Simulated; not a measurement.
# MoS₂: energy over volume and cell shape

Aim: map the energy of MoS2 (R3m, No. 160; 3 atoms in the cell) over two coordinates, and find its wells, ridges and stiffness.

Program: an electronic-structure code. Level of theory: DFT PBE+D3(BJ), scalar-relativistic, plane waves, PAW. These are calculated values, not measurements.

15 further runs of the same task are left out: 15 set aside as unsound or not needed.

### Step 1. The starting structure

Symmetry: R3m, No. 160, trigonal system. Conventional cell: a = 3.163 Å, b = 3.163 Å, c = 18.370 Å, α = 90.00°, β = 90.00°, γ = 120.00°. Around Mo (site symmetry 3m) lie 6 S at 2.36 Å. S (site symmetry 3m) is surrounded by 3 Mo at 2.36 Å.

Structure file:

```
Mo S
1.0
     1.58150    0.91308    6.12333
    -1.58150    0.91308    6.12333
     0.00000   -1.82616    6.12333
Mo S
1 2
Cartesian
  0.0000 0.0000 0.0000
  0.0000 0.0000 13.7481
  0.0000 0.0000 10.7446
```

Source of the structure: the Crystallography Open Database.

### Step 2. A first look at the start

Input file input.yaml:

```yaml
crystal:
  lattice:
    - [1.5815003568, 0.9130796567, 6.12333]
    - [-1.5815003568, 0.9130796567, 6.12333]
    - [0.0, -1.8261593134, 6.12333]
  atoms:
    - { symbol: Mo, position: [0.0, 0.0, 0.0], spin: 1.0 }
    - { symbol: S, position: [0.7484, 0.7484, 0.7484] }
    - { symbol: S, position: [0.5849, 0.5849, 0.5849] }
basis:
  ecutwfc: 420
kpoints:
  mp_grid: { grid: [6, 6, 6] }
hamiltonian:
  xc: pbe
  pseudopotentials: { kind: paw, paw: { folder: soft_1 } }
  dispersion: d3bj
scf:
  occupations: { method: gaussian, width: 0.1 }
  lower_state_search: "off"
output:
  forces: true
  stress: true
  eigenvalues: true
  populations: true
magnetization:
  spin_polarized: true
```

On the command line:

```console
> dft run input.yaml --threads 1 --pin off --max-ram 2048MiB --backend cpu --events-out ev --progress --plain --runs-dir out
```

Log, shortened:

```text
[...]
SCF converged after 15 iterations
Magnetization: 0.0000 μB (13.0000 up, 13.0000 down)
Absolute magnetization: 0.0000 μB (∫|ρ↑−ρ↓|, with the PAW one-centre terms)
Spin contamination: 0.0000 ħ² per cell (⟨S²⟩ above its minimum at these occupations)
Per-site moments (μB) at R_I (Å): [(8.341904061915739e-7, 0.9752098020362587), (4.1386432532922974e-9, 0.9752098020362587), (-1.1183888434911934e-9, 0.9753702367974847)]
Free energy (F): -6764.001832 eV
[...]
E sigma→0 (E₀):  -6764.001832 eV
Entropy (-TS):   -0.000000 eV (-0.000 meV/atom)
Fermi energy:    11.559404 eV
[...]
--- Forces (eV/Å), atoms counted from 1 ---
  atom   1  Mo     0.00000000     0.00000000    -0.00173574
  atom   2  S      0.00000000     0.00000000     1.30302160
  atom   3  S     -0.00000000    -0.00000000    -1.30128618
[...]
--- Stress (GPa, compression-positive) ---
        2.925741       0.000000      -0.000000
        0.000000       2.925741      -0.000000
       -0.000000      -0.000000      10.051401
  P = ⅓ Tr σ = 5.3010 GPa (53.010 kbar)
--- Band table (eV; the first three rows and the last of 64) ---
  k-point 0 ↑: bands = ["-50.4524", "-24.6246", "-24.4045", "-24.4045", "-4.1234", "-2.2828", "4.0260", "7.3900", "7.3900", "8.5915", "8.5915", "9.9247", "10.0865", "13.1506", "13.1506", "13.6675", "13.6675", "16.5167"]
[...]
--- Löwdin populations: 3 sites ---
  site symbol       q [e]    m [muB]
     0     Mo     13.7476     0.0000
     1      S      6.0213    -0.0000
     2      S      6.0245    -0.0000
  spilling = 0.007944 (of n_electrons = 26.000000)
```

Wall time 12 s (1 thread of Arm Neoverse V1, shared host); peak memory 0.32 GiB.

Per atom:

| atom | Löwdin electrons |
| --- | --- |
| Mo1 | 13.75 |
| S2 | 6.02 |
| S3 | 6.02 |

The Löwdin counts miss 0.21 of the 26 electrons, which the atomic orbitals do not span, so they are no charges.

Read-out: pressure 5.3 GPa, largest force 1.30 eV/Å, gap on this mesh 0.64 eV. With stress or forces this large, a rough relaxation on a coarse mesh goes ahead of the careful one.

### Step 3. Coarse relaxation

Input file input.yaml:

```yaml
crystal:
  lattice:
    - [1.5815003568, 0.9130796567, 6.12333]
    - [-1.5815003568, 0.9130796567, 6.12333]
    - [0.0, -1.8261593134, 6.12333]
  atoms:
    - { symbol: Mo, position: [0.0, 0.0, 0.0] }
    - { symbol: S, position: [0.7484, 0.7484, 0.7484] }
    - { symbol: S, position: [0.5849, 0.5849, 0.5849] }
basis:
  ecutwfc: 420
kpoints:
  mp_grid: { grid: [9, 9, 9] }
hamiltonian:
  xc: pbe
  pseudopotentials: { kind: paw, paw: { folder: soft_1 } }
  dispersion: d3bj
scf:
  occupations: { method: gaussian, width: 0.1 }
output:
  forces: true
  stress: true
  eigenvalues: true
relax:
  adjacent_minimum: "off"
  f_tol: 0.05
  max_steps: 80
  cell: { stress_tol: 0.5 }
```

On the command line:

```console
> dft run input.yaml --threads 1 --pin off --max-ram 2048MiB --backend cpu --events-out ev --progress --plain --runs-dir out
```

Log:

```text
Warning: RAYON_NUM_THREADS=1 ignored (pool sized by the plan → 1); use --threads N
basis.fft_grid_basis auto: the FFT boxes are laid along the combinations [[1, 0, -1], [0, 1, -1], [0, 0, 1]] of the cell's own vectors, 3.163, 3.163 and 6.390 Å long. The dense box has 24×24×45 points. Along the cell's own vectors, as sized, it would have 45×45×45, 3.52 times as many. Of the 6 symmetry operations that the crystal satisfies within crystal.symmetry.tolerance (time reversal apart; of a slab, those that keep its plane) the dense box along the cell's own vectors carries 6, and the one as laid loses 4 of those. basis.fft_grid_basis: typed keeps the cell's own vectors: state it where this run's energies or levels are differenced outside the engine with another run's, or held beside a run that keeps those vectors.
Engine: dft, aarch64-unknown-linux-gnu
Pseudopotentials: kind: paw
Pseudopotential: Mo, paw, valence charge 14, recommended cutoff 420 eV (normal), <dir>
Pseudopotential: S, paw, valence charge 6, recommended cutoff 420 eV (normal), <dir>
Functional definition: PBE
  parameter kappa = 0.804
  parameter beta = 0.06672455060314922
  exchange = pbe_x(kappa = kappa, mu = beta*pi^2/3)
  correlation = pbe_c(beta = beta)
Crystal: 3 atoms, lattice volume = 53.054 Å³
Basis set: ecut = 420 eV, 1011 PW (Γ), FFT grids on a1−a3, a2−a3, a3, exchange–correlation on 48×48×90 points (8 copies of the dense FFT grid, shifted against one another)
Bands: 17, of which v1, the nominal top of the filled ones, is band 13 counted from 1 (12 counted from 0)
Symmetry: 6 space group operations
Space group: R3m (ITA 160), of the structure as read, at distance tolerance 3.8e-5 Å
k-points: 85 of 729 (time reversal used)
Non-local potential: Mo, projectors of the file, l = 0: 3, l = 1: 2, l = 2: 2, l = 3: 1
Non-local potential: S, projectors of the file, l = 0: 2, l = 1: 2, l = 2: 1
PAW form: soft (Blöchl's): semilocal exchange-correlation on the pseudo side does not see the compensation charge
PAW one-centre angular grid: Mo, 590 points (default); XC on 64 Gauss nodes
PAW one-centre angular grid: S, 110 points (default); XC on 64 Gauss nodes
Initial density: superposition of atomic densities (chi_scale 0.1, normalization cell, long waves kept (reshape's long-wave potential 0.07 eV rms))
Initial wavefunctions: pseudopotential atomic-orbital guess
Functional: x = pbe(κ = 0.804, μ = 0.2195149727645171), c = pbe(β = 0.06672455060314922)
SCF iter   1: F=—  HF=-6764.747944 eV  |F-HF|=—  |Δ(HF+E_count)|=         —  Δρ=6.15e-2  dr2=2.45e0  ethr=3.10e-3  ⟨swp⟩=6.1  Hψ=8680  notcnv=0
preconditioner: auto → none  [insulator: Δε(μ)=0.456 eV  Ē_g=8.790 eV  σ=0.100 eV  W_gap=1.00  n_scr=16 (ndim 8)  ℏωp=21.6 eV  f_vac=0.003  D(μ)=0.00/eV (n_scr^D=0)  ε∞_Penn≈7.1]
SCF iter   2: F=—  HF=-6764.095880 eV  |F-HF|=—  |Δ(HF+E_count)|=   6.52e-1  Δρ=2.63e-2  dr2=6.10e-1  ethr=3.10e-3  ⟨swp⟩=3.0  Hψ=3645  notcnv=0
SCF iter   3: F=—  HF=-6764.015755 eV  |F-HF|=—  |Δ(HF+E_count)|=   8.01e-2  Δρ=1.36e-2  dr2=8.79e-2  ethr=2.35e-3  ⟨swp⟩=2.4  Hψ=2214  notcnv=0
SCF iter   4: F=—  HF=-6764.006254 eV  |F-HF|=—  |Δ(HF+E_count)|=   9.50e-3  Δρ=5.98e-3  dr2=2.25e-2  ethr=3.38e-4  ⟨swp⟩=1.2  Hψ=1963  notcnv=0
SCF iter   5: F=—  HF=-6764.002713 eV  |F-HF|=—  |Δ(HF+E_count)|=   3.54e-3  Δρ=1.18e-3  dr2=8.40e-4  ethr=8.64e-5  ⟨swp⟩=2.4  Hψ=1952  notcnv=0
SCF iter   6: F=—  HF=-6764.002625 eV  |F-HF|=—  |Δ(HF+E_count)|=   8.78e-5  Δρ=1.44e-4  dr2=1.25e-5  ethr=3.23e-6  ⟨swp⟩=2.4  Hψ=2412  notcnv=0
SCF iter   7: F=—  HF=-6764.002636 eV  |F-HF|=—  |Δ(HF+E_count)|=   1.11e-5  Δρ=2.16e-5  dr2=2.92e-7  ethr=4.81e-8  ⟨swp⟩=2.2  Hψ=2235  notcnv=0
SCF iter   8: F=-6764.002636 eV  HF=-6764.002636 eV  |F-HF|=4.54e-9  |Δ(HF+E_count)|=   2.80e-9  Δρ=3.03e-6  dr2=6.14e-9  ethr=3.85e-10  ⟨swp⟩=7.8  Hψ=7818  notcnv=0
SCF 1 converged in 8 iterations: F = -6764.002636 eV  dr2 = 6.14e-9
relax step   1: F+E_penalty+E_count = -6764.00263587 eV  Δ(F+E_penalty+E_count) = +0.000e0 eV  max|allowed force component| = 1.295e0 eV/Å  Δτ_max = 0.0000 Å  P = +5.302 GPa  Ω = 53.054 Å³  (8 SCF iters, dr2 threshold 1.00e-7 eV, accepted)
Crystal: 3 atoms, lattice volume = 48.412 Å³
Basis set: ecut = 420 eV, 961 PW (Γ), FFT grids on a1−a3, a2−a3, a3, exchange–correlation on 48×48×90 points (8 copies of the dense FFT grid, shifted against one another)
Initial density: handed on by an earlier stage of this run
Initial wavefunctions: those handed on with the density
iter 1 solved again at ethr=3.77e-4 eV; its pass at ethr=3.10e-3 eV (dr2=9.80e-2 eV) is discarded
SCF iter   1: F=—  HF=-6764.017541 eV  |F-HF|=—  |Δ(HF+E_count)|=         —  Δρ=1.34e-2  dr2=1.00e-1  ethr=3.77e-4  ⟨swp⟩=2.1  Hψ=9738  notcnv=0
preconditioner: auto → none  [insulator: Δε(μ)=0.683 eV  Ē_g=8.313 eV  σ=0.100 eV  W_gap=1.00  n_scr=10 (ndim 8)  ℏωp=22.6 eV  f_vac=0.000  D(μ)=0.00/eV (n_scr^D=0)  ε∞_Penn≈8.4]
SCF iter   2: F=—  HF=-6763.994393 eV  |F-HF|=—  |Δ(HF+E_count)|=   2.31e-2  Δρ=6.04e-3  dr2=1.84e-2  ethr=3.77e-4  ⟨swp⟩=2.4  Hψ=2446  notcnv=0
SCF iter   3: F=—  HF=-6763.992054 eV  |F-HF|=—  |Δ(HF+E_count)|=   2.34e-3  Δρ=3.17e-3  dr2=2.95e-3  ethr=7.09e-5  ⟨swp⟩=2.3  Hψ=2087  notcnv=0
SCF iter   4: F=—  HF=-6763.991955 eV  |F-HF|=—  |Δ(HF+E_count)|=   9.87e-5  Δρ=6.81e-4  dr2=2.70e-4  ethr=1.13e-5  ⟨swp⟩=2.4  Hψ=2171  notcnv=0
SCF iter   5: F=—  HF=-6763.991943 eV  |F-HF|=—  |Δ(HF+E_count)|=   1.22e-5  Δρ=7.23e-5  dr2=3.46e-6  ethr=1.04e-6  ⟨swp⟩=2.1  Hψ=1951  notcnv=0
SCF iter   6: F=-6763.991944 eV  HF=-6763.991944 eV  |F-HF|=1.04e-8  |Δ(HF+E_count)|=   6.76e-7  Δρ=1.47e-5  dr2=4.08e-8  ethr=1.15e-9  ⟨swp⟩=8.7  Hψ=8238  notcnv=0
SCF 2 converged in 6 iterations: F = -6763.991944 eV  dr2 = 4.08e-8
relax step   2: F+E_penalty+E_count = -6763.99194384 eV  Δ(F+E_penalty+E_count) = +1.069e-2 eV  max|allowed force component| = 8.072e-1 eV/Å  Δτ_max = 0.1838 Å  P = +2.025 GPa  Ω = 48.412 Å³  energy of the carried Pulay correction = +9.632e-4 eV  (6 SCF iters, dr2 threshold 3.00e-7 eV, rejected (line search))
Crystal: 3 atoms, lattice volume = 52.008 Å³
Basis set: ecut = 420 eV, 999 PW (Γ), FFT grids on a1−a3, a2−a3, a3, exchange–correlation on 48×48×90 points (8 copies of the dense FFT grid, shifted against one another)
iter 1 solved again at ethr=1.83e-4 eV; its pass at ethr=3.10e-3 eV (dr2=4.76e-2 eV) is discarded
SCF iter   1: F=—  HF=-6764.095877 eV  |F-HF|=—  |Δ(HF+E_count)|=         —  Δρ=7.55e-3  dr2=5.12e-2  ethr=1.83e-4  ⟨swp⟩=2.0  Hψ=9510  notcnv=0
preconditioner: auto → none  [insulator: Δε(μ)=0.956 eV  Ē_g=8.169 eV  σ=0.100 eV  W_gap=1.00  n_scr=16 (ndim 8)  ℏωp=21.8 eV  f_vac=0.014  D(μ)=0.00/eV (n_scr^D=0)  ε∞_Penn≈8.2]
SCF iter   2: F=—  HF=-6764.097754 eV  |F-HF|=—  |Δ(HF+E_count)|=   1.88e-3  Δρ=7.90e-3  dr2=1.02e-1  ethr=1.83e-4  ⟨swp⟩=3.2  Hψ=2800  notcnv=0
SCF iter   3: F=—  HF=-6764.086352 eV  |F-HF|=—  |Δ(HF+E_count)|=   1.14e-2  Δρ=3.97e-3  dr2=1.67e-2  ethr=1.83e-4  ⟨swp⟩=2.0  Hψ=2370  notcnv=0
SCF iter   4: F=—  HF=-6764.084365 eV  |F-HF|=—  |Δ(HF+E_count)|=   1.99e-3  Δρ=1.69e-3  dr2=1.27e-3  ethr=6.44e-5  ⟨swp⟩=1.1  Hψ=1953  notcnv=0
SCF iter   5: F=—  HF=-6764.084370 eV  |F-HF|=—  |Δ(HF+E_count)|=   5.13e-6  Δρ=3.31e-4  dr2=2.78e-5  ethr=4.87e-6  ⟨swp⟩=2.2  Hψ=2002  notcnv=0
SCF iter   6: F=—  HF=-6764.084386 eV  |F-HF|=—  |Δ(HF+E_count)|=   1.55e-5  Δρ=7.17e-5  dr2=7.12e-6  ethr=1.07e-7  ⟨swp⟩=2.1  Hψ=2228  notcnv=0
SCF iter   7: F=—  HF=-6764.084385 eV  |F-HF|=—  |Δ(HF+E_count)|=   4.47e-7  Δρ=2.54e-5  dr2=1.06e-6  ethr=2.74e-8  ⟨swp⟩=2.1  Hψ=1975  notcnv=0
SCF iter   8: F=—  HF=-6764.084385 eV  |F-HF|=—  |Δ(HF+E_count)|=   3.07e-7  Δρ=1.01e-5  dr2=7.47e-8  ethr=4.09e-9  ⟨swp⟩=2.5  Hψ=1953  notcnv=0
SCF iter   9: F=-6764.084385 eV  HF=-6764.084385 eV  |F-HF|=1.05e-9  |Δ(HF+E_count)|=   4.99e-9  Δρ=2.16e-6  dr2=2.05e-9  ethr=1.15e-11  ⟨swp⟩=4.4  Hψ=7725  notcnv=0
SCF 3 converged in 9 iterations: F = -6764.084385 eV  dr2 = 2.05e-9
relax step   3: F+E_penalty+E_count = -6764.08438484 eV  Δ(F+E_penalty+E_count) = -8.175e-2 eV  max|allowed force component| = 1.016e-1 eV/Å  Δτ_max = 0.0918 Å  P = -0.846 GPa  Ω = 52.008 Å³  energy of the carried Pulay correction = +2.096e-4 eV  (9 SCF iters, accepted)
Crystal: 3 atoms, lattice volume = 51.708 Å³
iter 1 solved again at ethr=4.87e-7 eV; its pass at ethr=3.10e-3 eV (dr2=1.27e-4 eV) is discarded
SCF iter   1: F=—  HF=-6764.085330 eV  |F-HF|=—  |Δ(HF+E_count)|=         —  Δρ=4.34e-4  dr2=1.21e-4  ethr=4.87e-7  ⟨swp⟩=3.0  Hψ=9767  notcnv=0
preconditioner: auto → none  [insulator: Δε(μ)=0.891 eV  Ē_g=8.201 eV  σ=0.100 eV  W_gap=1.00  n_scr=16 (ndim 8)  ℏωp=21.9 eV  f_vac=0.008  D(μ)=0.00/eV (n_scr^D=0)  ε∞_Penn≈8.1]
SCF iter   2: F=—  HF=-6764.085311 eV  |F-HF|=—  |Δ(HF+E_count)|=   1.91e-5  Δρ=1.85e-4  dr2=2.37e-5  ethr=4.67e-7  ⟨swp⟩=2.1  Hψ=2068  notcnv=0
SCF iter   3: F=—  HF=-6764.085309 eV  |F-HF|=—  |Δ(HF+E_count)|=   1.64e-6  Δρ=1.01e-4  dr2=4.09e-6  ethr=9.11e-8  ⟨swp⟩=2.3  Hψ=2003  notcnv=0
iter 4 did not close the SCF: its close was put off for the readings that it lacked (scf_convergence_deferred on its scf_iter line)
SCF iter   4: F=-6764.085309 eV  HF=-6764.085309 eV  |F-HF|=1.43e-7  |Δ(HF+E_count)|=   3.63e-7  Δρ=1.67e-5  dr2=2.28e-7  ethr=1.57e-8  ⟨swp⟩=2.2  Hψ=2133  notcnv=0
iter 5 did not close the SCF: its close was put off for the readings that it lacked (scf_convergence_deferred on its scf_iter line)
SCF iter   5: F=-6764.085309 eV  HF=-6764.085309 eV  |F-HF|=3.19e-10  |Δ(HF+E_count)|=   1.49e-8  Δρ=2.51e-6  dr2=2.26e-9  ethr=8.76e-10  ⟨swp⟩=2.0  Hψ=2076  notcnv=0
SCF iter   6: F=-6764.085309 eV  HF=-6764.085309 eV  |F-HF|=4.37e-11  |Δ(HF+E_count)|=   1.93e-9  Δρ=5.43e-7  dr2=8.56e-11  ethr=8.68e-12  ⟨swp⟩=1.9  Hψ=5007  notcnv=0
SCF 4 converged in 6 iterations: F = -6764.085309 eV  dr2 = 8.56e-11
relax step   4: F+E_penalty+E_count = -6764.08530922 eV  Δ(F+E_penalty+E_count) = -9.244e-4 eV  max|allowed force component| = 9.834e-3 eV/Å  Δτ_max = 0.0020 Å  P = -0.111 GPa  Ω = 51.708 Å³  energy of the carried Pulay correction = +2.704e-4 eV  (6 SCF iters, dr2 threshold 3.00e-7 eV, accepted)
Initial wavefunctions: pseudopotential atomic-orbital guess (no wavefunctions were taken with the density)
iter 1 solved again at ethr=1.12e-6 eV; its pass at ethr=3.10e-3 eV (dr2=2.91e-4 eV) is discarded
SCF iter   1: F=—  HF=-6764.085057 eV  |F-HF|=—  |Δ(HF+E_count)|=         —  Δρ=3.87e-5  dr2=1.37e-7  ethr=1.12e-6  ⟨swp⟩=3.5  Hψ=12756  notcnv=0
eigensolver tolerance schedule: the retry pair's looser diagonalisation over-reported the residual by 2117.58 of it (diagonalisation noise at 3.25 of the residual, at the tolerance the schedule requests for it); recorded, not acted on — ethr = c·dr2/N_el stays at c = 1.0e-1
preconditioner: auto → none  [insulator: Δε(μ)=0.892 eV  Ē_g=8.201 eV  σ=0.100 eV  W_gap=1.00  n_scr=16 (ndim 8)  ℏωp=21.9 eV  f_vac=0.008  D(μ)=0.00/eV (n_scr^D=0)  ε∞_Penn≈8.1]
SCF iter   2: F=—  HF=-6764.085063 eV  |F-HF|=—  |Δ(HF+E_count)|=   5.63e-6  Δρ=1.95e-5  dr2=5.34e-8  ethr=5.28e-10  ⟨swp⟩=3.6  Hψ=3255  notcnv=0
SCF iter   3: F=—  HF=-6764.085063 eV  |F-HF|=—  |Δ(HF+E_count)|=   3.16e-8  Δρ=8.45e-6  dr2=9.24e-9  ethr=2.05e-10  ⟨swp⟩=2.0  Hψ=2040  notcnv=0
iter 4 did not close the SCF: its close was put off for the readings that it lacked (scf_convergence_deferred on its scf_iter line)
SCF iter   4: F=-6764.085063 eV  HF=-6764.085063 eV  |F-HF|=5.09e-11  |Δ(HF+E_count)|=   9.82e-9  Δρ=1.29e-6  dr2=5.35e-10  ethr=3.55e-11  ⟨swp⟩=2.8  Hψ=2538  notcnv=0
iter 5 did not close the SCF: its close was put off for the readings that it lacked (scf_convergence_deferred on its scf_iter line)
SCF iter   5: F=-6764.085063 eV  HF=-6764.085063 eV  |F-HF|=1.82e-12  |Δ(HF+E_count)|=  1.54e-10  Δρ=3.56e-7  dr2=3.55e-11  ethr=2.06e-12  ⟨swp⟩=2.8  Hψ=2802  notcnv=0
SCF iter   6: F=-6764.085063 eV  HF=-6764.085063 eV  |F-HF|=5.46e-12  |Δ(HF+E_count)|=  1.27e-11  Δρ=4.60e-8  dr2=3.03e-12  ethr=1.00e-12  ⟨swp⟩=3.2  Hψ=4835  notcnv=0
SCF 5 converged in 6 iterations: F = -6764.085063 eV  dr2 = 3.03e-12
relax step   5: F+E_penalty+E_count = -6764.08506290 eV  Δ(F+E_penalty+E_count) = +2.463e-4 eV  max|allowed force component| = 9.736e-3 eV/Å  Δτ_max = 0.0000 Å  P = -0.113 GPa  Ω = 51.708 Å³  stress off target by 1.37e-1 GPa  SCF on the basis re-selected at this cell (its energy is not comparable with the rows above)  (6 SCF iters)
basis re-selected at this cell: Δ(F+E_penalty+E_count) = +2.463e-4 eV, ΔP = -0.002 GPa vs the last step (what re-selecting the basis moved, of the pressure what is left beyond the Pulay correction that the steps carried, after the strain that the cell walked since its last selection, with what the two solves' SCF thresholds leave and, on support functions, any second-order correction that the steps lacked; it is no measure of the basis error at this ecutwfc). This SCF's stress stands 1.37e-1 GPa from its target on what of the cell is left free (relax.cell.stress_tol is 5.00e-1 GPa) and its largest allowed force component is 9.74e-3 eV/Å (relax.f_tol is 5.00e-2 eV/Å): within both
SCF converged after 6 iterations
Free energy (F): -6764.085063 eV
Harris-Foulkes:  -6764.085063 eV  (|F-HF|=5.46e-12)
Internal energy: -6764.085063 eV  (E = F + TS)
E sigma→0 (E₀):  -6764.085063 eV
Fermi energy:    12.022808 eV
--- Per-component energies (eV) ---
  E_band       = -141.636692
  E_kinetic    = 635.337363
  E_local      = -1850.394791  (includes V_loc(G=0)·N_el)
  E_nonlocal   = 216.985779
  E_hartree    = 710.707237
  E_xc         = -354.917181
  E_vxc        = -386.392764  (∫ρ·V_xc dr)
  E_paw        = -4428.662643  (= ΣΔE_a)
  E_vpaw       = -178.586751  (= ΣTr[D̂ρ^β])
  E_aug_tail   = 0.000044  (compensation charges beyond the density's cutoff)
  E_ewald      = -1691.821949
  E_disp       = -1.318922  (pairwise vdW)
  E_smearing   = -0.000000  (= −TS)
  E_closure    = 0.000000  (closes the sum)
  Σ components = -6764.085063   (vs F -6764.085063, Δ=0.00e0)
--- Forces (eV/Å), atoms counted from 1 ---
  atom   1  Mo     0.00000000     0.00000000     0.00070215
  atom   2  S     -0.00000000     0.00000000    -0.00973593
  atom   3  S      0.00000000    -0.00000000     0.00903383
  max |Σ_I F_I| component: 3.88e-8 eV/Å
--- Stress (GPa, compression-positive) ---
       -0.101432       0.000000      -0.000000
        0.000000      -0.101432      -0.000000
       -0.000000      -0.000000      -0.137078
  P = ⅓ Tr σ = -0.1133 GPa (-1.133 kbar)
--- Band table (eV; the first three rows and the last of 85) ---
  k-point 0: bands = ["-50.0187", "-24.1764", "-23.9337", "-23.9337", "-3.6029", "-1.8091", "4.4390", "8.2164", "8.2164", "9.3074", "9.3074", "10.2507", "10.5070", "13.5466", "13.5466", "13.9623", "13.9623"]
  k-point 1: bands = ["-50.0138", "-24.1667", "-23.9828", "-23.9448", "-3.4100", "-1.7521", "4.6640", "7.8189", "8.4147", "8.7141", "9.0148", "10.2230", "10.6289", "13.3746", "13.5277", "13.7432", "13.8742"]
  k-point 2: bands = ["-50.0013", "-24.1421", "-24.1054", "-23.9729", "-2.8810", "-1.5956", "5.1556", "7.0387", "7.7036", "8.4211", "8.9382", "10.0082", "10.1483", "12.7411", "13.4045", "14.0078", "14.3811"]
  k-point 84: bands = ["-50.0138", "-24.1668", "-23.9828", "-23.9448", "-3.0497", "-2.3122", "5.8954", "7.4982", "7.7888", "8.3855", "9.0647", "9.4340", "11.1950", "13.4557", "13.5591", "13.6765", "14.0157"]
--- Relaxed structure (4 steps of the walk, 3 accepted, 1 SCFs on fresh bases) ---
  F+E_penalty+E_count = -6764.08506290 eV   max|allowed force component| = 9.736e-3 eV/Å   (the final SCF, on the basis selected at the relaxed cell)
  cell:  # Å, volume = 51.7082 Å³
    - [1.5769205944468794, 0.9104355296945708, 6.002730739453848]
    - [-1.5769205944468794, 0.9104355296945708, 6.002730739453848]
    - [-1.2418747127460038e-17, -1.8208710593891415, 6.002730739453848]
  atoms:
    - { symbol: Mo, position: [1.6069108474847602e-5, 1.606910847484759e-5, 1.6069108474847595e-5] }
    - { symbol: S, position: [0.7534890523898375, 0.7534890523898375, 0.7534890523898375] }
    - { symbol: S, position: [0.5797948785016879, 0.5797948785016879, 0.5797948785016879] }
```

Run time: 49 s. Hardware: 1 thread of Arm Neoverse V1, shared host; peak memory 0.38 GiB.

The steps of the relaxation:

| step | energy from step 1 (eV/cell) | largest force component (eV/Å) | pressure (GPa) | volume (Å³) |
| --- | --- | --- | --- | --- |
| 1 | 0.0000 | 1.2955 | 5.30 | 53.05 |
| 2 | 0.0107 | 0.8072 | 2.03 | 48.41 |
| 3 | -0.0817 | 0.1016 | -0.85 | 52.01 |
| 4 | -0.0827 | 0.0098 | -0.11 | 51.71 |
| 5 | -0.0824 | 0.0097 | -0.11 | 51.71 |

Step 1 is the start. Step 5 repeats the geometry before it on a plane-wave basis chosen anew for that cell, so its energy need not be comparable with the rows above. Step 2 was tried and not accepted.

Lengths and angles in the start's conventional setting:

|  | before | after | change |
| --- | --- | --- | --- |
| a (Å) | 3.163 | 3.154 | -0.3 % |
| b (Å) | 3.163 | 3.154 | -0.3 % |
| c (Å) | 18.370 | 18.008 | -2.0 % |
| volume (Å³/atom) | 17.68 | 17.24 | -2.5 % |
| shortest distance (Å) | 2.364 | 2.400 | +1.5 % |
| space group (0.01 Å) | R3m | R3m | same |

The run keeps the 6 symmetry operations of the start, so it could not have lowered the symmetry.

[end of part 1 of 3]
